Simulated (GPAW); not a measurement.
Crystal: NiAu3.

```
CELL_PARAMETERS angstrom
4.02817 0.00000 0.00000
0.00000 4.02817 0.00000
0.00000 0.00000 4.02817
ATOMIC_POSITIONS crystal
Au 0.50000 0.50000 0.00000
Au 0.00000 0.50000 0.50000
Au 0.50000 0.00000 0.50000
Ni 0.00000 0.00000 0.00000
```

The cell comes from a database or a generator and needn't be the stable form of this composition.

- Program: GPAW 26.7.0
- Task: relaxation of cell and atoms
- Functional: PBEsol
- Dispersion: D3(BJ)+ATM
- Potentials or basis: PAW data sets generated in the run's folder for this functional
- Cutoff: 600 eV
- Basis: pw
- k mesh: 5 × 5 × 5
- Occupations: fermi-dirac, width 0.05 eV
- Spin: collinear spin, ferromagnetic start
- Starting moments: [0.0, 0.0, 0.0, 1.0] μB

At the start: pressure -10.9 GPa; volume 16.34 Å³/atom.

Question: How do energy, volume and symmetry change on relaxing?

Answer: Over 4 steps the energy falls by 36.4 meV/atom and the volume is 15.33 Å³/atom (-6.2 %); space group Pm-3m (No. 221, to 0.05 Å); moment 0.00 μB per cell.

The path:
```tsv
step	energy change (eV)	largest force (eV/Å)	pressure (GPa)	volume (Å³)
1	0.0000	0.0000	-10.89	65.36
2	-0.0485	0.0000	-9.11	64.59
3	-0.1447	0.0000	0.96	61.03
4	-0.1456	0.0000	-0.06	61.34
```

Final structure:
```cif
data_structure
_symmetry_space_group_name_H-M 'P 1'
_symmetry_Int_Tables_number 1
_cell_length_a 3.9438
_cell_length_b 3.9438
_cell_length_c 3.9438
_cell_angle_alpha 90.000
_cell_angle_beta 90.000
_cell_angle_gamma 90.000
_cell_volume 61.34
loop_
_atom_site_label
_atom_site_type_symbol
_atom_site_fract_x
_atom_site_fract_y
_atom_site_fract_z
_atom_site_occupancy
Au1 Au 0.50000 0.50000 0.00000 1
Au2 Au 0.00000 0.50000 0.50000 1
Au3 Au 0.50000 0.00000 0.50000 1
Ni1 Ni 0.00000 0.00000 0.00000 1
```

Caveat: with this Au data set, volumes or pressures lay over 1.5 % or 2 GPa off other programs in two to four cells of ten; each step starts from the last one's moments, so a moment once lost doesn't come back; the stock nickel data set gives pressures a few GPa off other programs; the real-space grid changes only in steps as the cell moves; pairwise dispersion overbinds metals, which lowers pressure and volume.

Time and hardware: the GPAW run behind this (4 atoms in its input) took 3 min (wall time) on one thread of Arm Neoverse V2. The host was shared, so the time is rough.
